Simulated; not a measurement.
# F on a Hf(100) slab cut from the Fm-3m phase: a line through an energy map

Aim: follow the energy of F on a Hf(100) slab cut from the Fm-3m phase (3 atoms of substrate and one adsorbate in a 1 × 1 cell) along one coordinate, position of F4 along the first surface vector, from above Hf3, with the other held at position of F4 along the second surface vector, from above Hf3 = 0.500.

Program: an electronic-structure code. Level of theory: DFT r2SCAN, scalar-relativistic, plane waves, PAW. These are calculated values, not measurements.

4 further runs of the same task are left out: 1 that didn't finish, 3 set aside as unsound or not needed.

## 1. The starting structure

Symmetry: Pmm2, No. 25, orthorhombic system. Conventional cell: a = 3.167 Å, b = 3.167 Å, c = 19.616 Å, α = 90.00°, β = 90.00°, γ = 90.00°. Hf (site symmetry mm2) has 8 Hf at 3.04 to 3.17 Å as nearest neighbours. Hf (site symmetry mm2) is surrounded by 12 Hf at 3.04 to 3.17 Å. Hf (site symmetry mm2) has 2 F at 2.01 Å as nearest neighbours. F (site symmetry mm2) has 2 Hf at 2.01 Å as nearest neighbours.

As a file:

```
CELL_PARAMETERS angstrom
3.16735 0.00000 0.00000
0.00000 3.16735 0.00000
0.00000 0.00000 19.61577
ATOMIC_POSITIONS crystal
Hf 0.50000 0.50000 0.20392
Hf 0.00000 0.00000 0.30873
Hf 0.50000 0.50000 0.41374
F 0.50000 0.00000 0.47685
```

This is the geometry of the first run shown, built on a cell relaxed beforehand with the same method.

## 2. What is varied

Atoms count from 1 in the order of the input.

F is moved over the surface cell; relaxed at each place: the height of the adsorbate's atoms; substrate rigid; the origin of the map has the adsorbate above Hf3.

- position of F4 along the first surface vector, from above Hf3: 8 values from 0.000 to 0.875, periodic
- position of F4 along the second surface vector, from above Hf3: 8 values from 0.000 to 0.875, periodic

Relaxed at each point: the height of the adsorbate's atoms; substrate rigid. Points are written as (first, second).

The two vectors of the plane (Å): (3.167, 0.000, 0.000); (0.000, 3.167, 0.000).

## 3. The run at (0/8, 4/8) of the map's two axes

input.yaml reads:

```yaml
crystal:
  lattice:
    - [3.167347716, 0.0, 0.0]
    - [0.0, 3.167347716, 0.0]
    - [0.0, 0.0, 19.6157685857]
  atoms:
    - { symbol: Hf, position: [0.5, 0.5, 0.2039175769] }
    - { symbol: Hf, position: [0.0, 0.0, 0.3087348702] }
    - { symbol: Hf, position: [0.5, 0.5, 0.4137369663] }
    - { symbol: F, position: [0.5, 1.0, 0.4768492334] }
basis:
  ecutwfc: 500
kpoints:
  mp_grid: { grid: [8, 8, 1] }
hamiltonian:
  xc: r2scan
scf:
  occupations: { method: gaussian, width: 0.1 }
output:
  forces: true
  eigenvalues: true
relax:
  adjacent_minimum: "off"
  f_tol: 0.025
  max_steps: 16
  constraints: [{ sites: [0, 1, 2] }, { sites: [3], fix: xy }]
efield:
  axis: 3
  dipole_correction: true
  ramp_width: 0.04
```

Launch:

```console
> dft run input.yaml --threads 1 --pin off --max-ram 3072MiB --backend cpu --events-out ev --progress --plain --runs-dir out
```

Standard output, cut to the lines that bear on the results:

```text
Warning: RAYON_NUM_THREADS=1 ignored (pool sized by the plan → 1); use --threads N
[...]
Pseudopotentials: kind: paw
Pseudopotential: Hf, paw, valence charge 26, recommended cutoff 500 eV (meta_gga), Hf.paw
Pseudopotential: F, paw, valence charge 7, recommended cutoff 500 eV (meta_gga), F.paw
Functional definition: r2SCAN
[...]
Crystal: 4 atoms, lattice volume = 196.787 Å³
Basis set: ecut = 500 eV, 4939 PW (Γ), exchange–correlation on 96×96×576 points (64 copies of the dense FFT grid, shifted against one another)
Bands: 51, of which v1, the nominal top of the filled ones, is band 43 counted from 1 (42 counted from 0)
Symmetry: 4 space group operations
Space group: Pmm2 (ITA 25), of the structure as read, at distance tolerance 5.8e-5 Å
k-points: 25 of 64
[...]
SCF iter   1: F=—  HF=-48008.803223 eV  |F-HF|=—  |Δ(HF+E_count)|=         —  Δρ=1.01e-2  dr2=2.33e0  dr2_τ=1.29e-1  ethr=1.77e-3  p=0.096 e·Å  D=8.82e-2 V/Å  ΔV_dip=-1.73 eV  dr2_dipole=1.08e0  V_vac-E_F(+/−)=2.68/4.41 eV  ⟨swp⟩=6.2  Hψ=4573  notcnv=0  defer=1
[...]
relax step   1: F+E_penalty+E_count = -48008.72844151 eV  Δ(F+E_penalty+E_count) = +0.000e0 eV  max|allowed force component| = 2.871e0 eV/Å  Δτ_max = 0.0000 Å  (9 SCF iters, dr2 threshold 1.56e-5 eV, accepted)
[...]
relax step   3: F+E_penalty+E_count = -48009.02092393 eV  Δ(F+E_penalty+E_count) = -1.249e-2 eV  max|allowed force component| = 4.173e-2 eV/Å  Δτ_max = 0.0482 Å  (5 SCF iters, dr2 threshold 1.99e-5 eV, accepted)
[...]
relax step   4: F+E_penalty+E_count = -48009.02099614 eV  Δ(F+E_penalty+E_count) = -7.221e-5 eV  max|allowed force component| = 1.936e-3 eV/Å  Δτ_max = 0.0035 Å  (7 SCF iters, accepted)
[...]
SCF iter   2: F=-48009.020996 eV  HF=-48009.020996 eV  |F-HF|=5.30e-9  |Δ(HF+E_count)|=   1.60e-8  Δρ=2.33e-6  dr2=1.27e-8  dr2_τ=7.88e-10  ethr=3.79e-11  p=-0.065 e·Å  D=-5.98e-2 V/Å  ΔV_dip=1.17 eV  dr2_dipole=9.70e-10  V_vac-E_F(+/−)=4.86/3.69 eV  ⟨swp⟩=4.5  Hψ=4755  notcnv=0
[...]
SCF converged after 2 iterations
Free energy (F): -48009.020996 eV
[...]
E sigma→0 (E₀):  -48009.004912 eV
Entropy (-TS):   -0.032168 eV (-8.042 meV/atom)
Fermi energy:    4.417409 eV
Dipole field:    D = -0.059731 V/Å  (p = -0.064958 e·Å, saw-weighted, corrected)
Work function:   Φ+ = 4.8573 eV   Φ− = 3.6856 eV
Levels:          The Fermi level and band energies are counted from a zero that moves with the ramp; work functions are not
[...]
--- Forces (eV/Å), atoms counted from 1 ---
  atom   1  Hf     0.00000000     0.00000000    -0.00871849
  atom   2  Hf     0.00000000     0.00000000    -0.96850032
  atom   3  Hf     0.00000000     0.00000000     0.97533727
  atom   4  F      0.00000000     0.00000000     0.00190402
[...]
--- Band table (eV; the first three rows and the last of 25) ---
[...]
--- Relaxed structure (4 steps of the walk, 4 accepted, 0 SCFs on fresh bases) ---
  F+E_penalty+E_count = -48009.02099614 eV   max|allowed force component| = 1.936e-3 eV/Å
  atoms:
    - { symbol: Hf, position: [0.5, 0.5, 0.20391757690000004] }
    - { symbol: Hf, position: [0.0, 0.0, 0.30873487020000007] }
    - { symbol: Hf, position: [0.5, 0.5, 0.41373696630000006] }
    - { symbol: F, position: [0.5, 1.0, 0.4875577475459376] }
```

Run time: 3.6 min. Hardware: 1 thread of Arm Neoverse V1, shared host; peak memory 0.79 GiB.

Step by step:

```csv
step,E - E(step 1) (eV/cell),largest force component (eV/Å)
1,0.0000,2.8709
2,-0.2800,0.5647
3,-0.2925,0.0417
4,-0.2926,0.0019
```

Step 1 is the start.

The cell repeats along c, and a dipole correction in the vacuum removes the field between the copies.

Atoms 1, 2, 3, counted from 1, stay fixed.

From the log: work function 4.86 eV (top face), 3.69 eV (bottom face); dipole along +c -0.065 e·Å per cell.

## 4. The run at (1/8, 4/8) of the map's two axes

Changes to input.yaml since step 3:

```diff
@@ -9,3 +9,3 @@
     - { symbol: Hf, position: [0.5, 0.5, 0.4137369663] }
-    - { symbol: F, position: [0.5, 1.0, 0.4768492334] }
+    - { symbol: F, position: [0.625, 1.0, 0.4855185718] }
 basis:
```

Launch:

```console
> dft run input.yaml --threads 1 --pin off --max-ram 3072MiB --backend cpu --events-out ev --progress --plain --runs-dir out
```

Standard output, cut to the lines that bear on the results:

```text
Warning: RAYON_NUM_THREADS=1 ignored (pool sized by the plan → 1); use --threads N
[...]
[... 4 set-up lines as earlier in the session ...]
[...]
Crystal: 4 atoms, lattice volume = 196.787 Å³
Basis set: ecut = 500 eV, 4939 PW (Γ), exchange–correlation on 96×96×576 points (64 copies of the dense FFT grid, shifted against one another)
Bands: 51, of which v1, the nominal top of the filled ones, is band 43 counted from 1 (42 counted from 0)
Symmetry: 2 space group operations
Space group: Pm (ITA 6), of the structure as read, at distance tolerance 5.8e-5 Å
k-points: 25 of 64 (time reversal used)
[...]
Entropy (-TS):   -0.034913 eV (-8.728 meV/atom)
Fermi energy:    4.438695 eV
Dipole field:    D = -0.057135 V/Å  (p = -0.062136 e·Å, saw-weighted, corrected)
Work function:   Φ+ = 4.7973 eV   Φ− = 3.6765 eV
Levels:          The Fermi level and band energies are counted from a zero that moves with the ramp; work functions are not
[...]
--- Forces (eV/Å), atoms counted from 1 ---
  atom   1  Hf    -0.02704568     0.00000000    -0.01706976
  atom   2  Hf     0.04086661     0.00000000    -0.92418292
  atom   3  Hf     0.45046532     0.00000000     0.96266052
  atom   4  F     -0.46422180     0.00000000    -0.02155794
[...]
--- Band table (eV; the first three rows and the last of 25) ---
[...]
--- Relaxed structure (3 steps of the walk, 3 accepted, 0 SCFs on fresh bases) ---
  F+E_penalty+E_count = -48008.92729128 eV   max|allowed force component| = 2.160e-2 eV/Å
  atoms:
    - { symbol: Hf, position: [0.5, 0.5, 0.20391757690000004] }
    - { symbol: Hf, position: [0.0, 0.0, 0.30873487020000007] }
    - { symbol: Hf, position: [0.5, 0.5, 0.41373696630000006] }
    - { symbol: F, position: [0.625, 1.0, 0.48647322337339227] }
```

Run time: 2.8 min. Hardware: 1 thread of Arm Neoverse V1, shared host; peak memory 0.79 GiB.

Step by step:

| step | E - E(step 1) (eV/cell) | largest force component (eV/Å) |
| --- | --- | --- |
| 1 | 0.0000 | 0.1942 |
| 2 | -0.0016 | 0.0213 |
| 3 | -0.0016 | 0.0216 |

Step 1 is the start.

Read from this run: work function 4.80 eV (top face), 3.68 eV (bottom face); dipole along +c -0.062 e·Å per cell.

## 5. The run at (2/8, 4/8) of the map's two axes

Changes to input.yaml since step 4:

```diff
@@ -9,3 +9,3 @@
     - { symbol: Hf, position: [0.5, 0.5, 0.4137369663] }
-    - { symbol: F, position: [0.625, 1.0, 0.4855185718] }
+    - { symbol: F, position: [0.75, 1.0, 0.4773618687] }
 basis:
```

Launch:

```console
> dft run input.yaml --threads 1 --pin off --max-ram 3072MiB --backend cpu --events-out ev --progress --plain --runs-dir out
```

Standard output, cut to the lines that bear on the results:

```text
Warning: RAYON_NUM_THREADS=1 ignored (pool sized by the plan → 1); use --threads N
[...]
[... 4 set-up lines as earlier in the session ...]
[...]
Crystal: 4 atoms, lattice volume = 196.787 Å³
Basis set: ecut = 500 eV, 4939 PW (Γ), exchange–correlation on 96×96×576 points (64 copies of the dense FFT grid, shifted against one another)
Bands: 51, of which v1, the nominal top of the filled ones, is band 43 counted from 1 (42 counted from 0)
[... 2 set-up lines as earlier in the session ...]
k-points: 25 of 64 (time reversal used)
[...]
Entropy (-TS):   -0.040026 eV (-10.007 meV/atom)
Fermi energy:    4.592619 eV
Dipole field:    D = -0.038814 V/Å  (p = -0.042211 e·Å, saw-weighted, corrected)
Work function:   Φ+ = 4.4280 eV   Φ− = 3.6666 eV
Levels:          The Fermi level and band energies are counted from a zero that moves with the ramp; work functions are not
[...]
--- Forces (eV/Å), atoms counted from 1 ---
  atom   1  Hf    -0.02060575     0.00000000    -0.02231732
  atom   2  Hf     0.02282631     0.00000000    -0.89471813
  atom   3  Hf     0.67718192     0.00000000     0.90301371
  atom   4  F     -0.67940551     0.00000000     0.01400259
[...]
--- Band table (eV; the first three rows and the last of 25) ---
[...]
--- Relaxed structure (4 steps of the walk, 4 accepted, 0 SCFs on fresh bases) ---
  F+E_penalty+E_count = -48008.68515145 eV   max|allowed force component| = 1.402e-2 eV/Å
  atoms:
    - { symbol: Hf, position: [0.5, 0.5, 0.20391757690000004] }
    - { symbol: Hf, position: [0.0, 0.0, 0.30873487020000007] }
    - { symbol: Hf, position: [0.5, 0.5, 0.41373696630000006] }
    - { symbol: F, position: [0.75, 1.0, 0.4829601530319683] }
```

It took 3.5 min on 1 thread of Arm Neoverse V1, shared host; peak memory 0.79 GiB.

Relaxation path:

| step | E - E(step 1) (eV/cell) | largest force component (eV/Å) |
| --- | --- | --- |
| 1 | 0.0000 | 1.0594 |
| 2 | -0.0568 | 0.1678 |
| 3 | -0.0584 | 0.0137 |
| 4 | -0.0584 | 0.0140 |

Step 1 is the start.

Read from this run: work function 4.43 eV (top face), 3.67 eV (bottom face); dipole along +c -0.042 e·Å per cell.

[end of part 1 of 2]
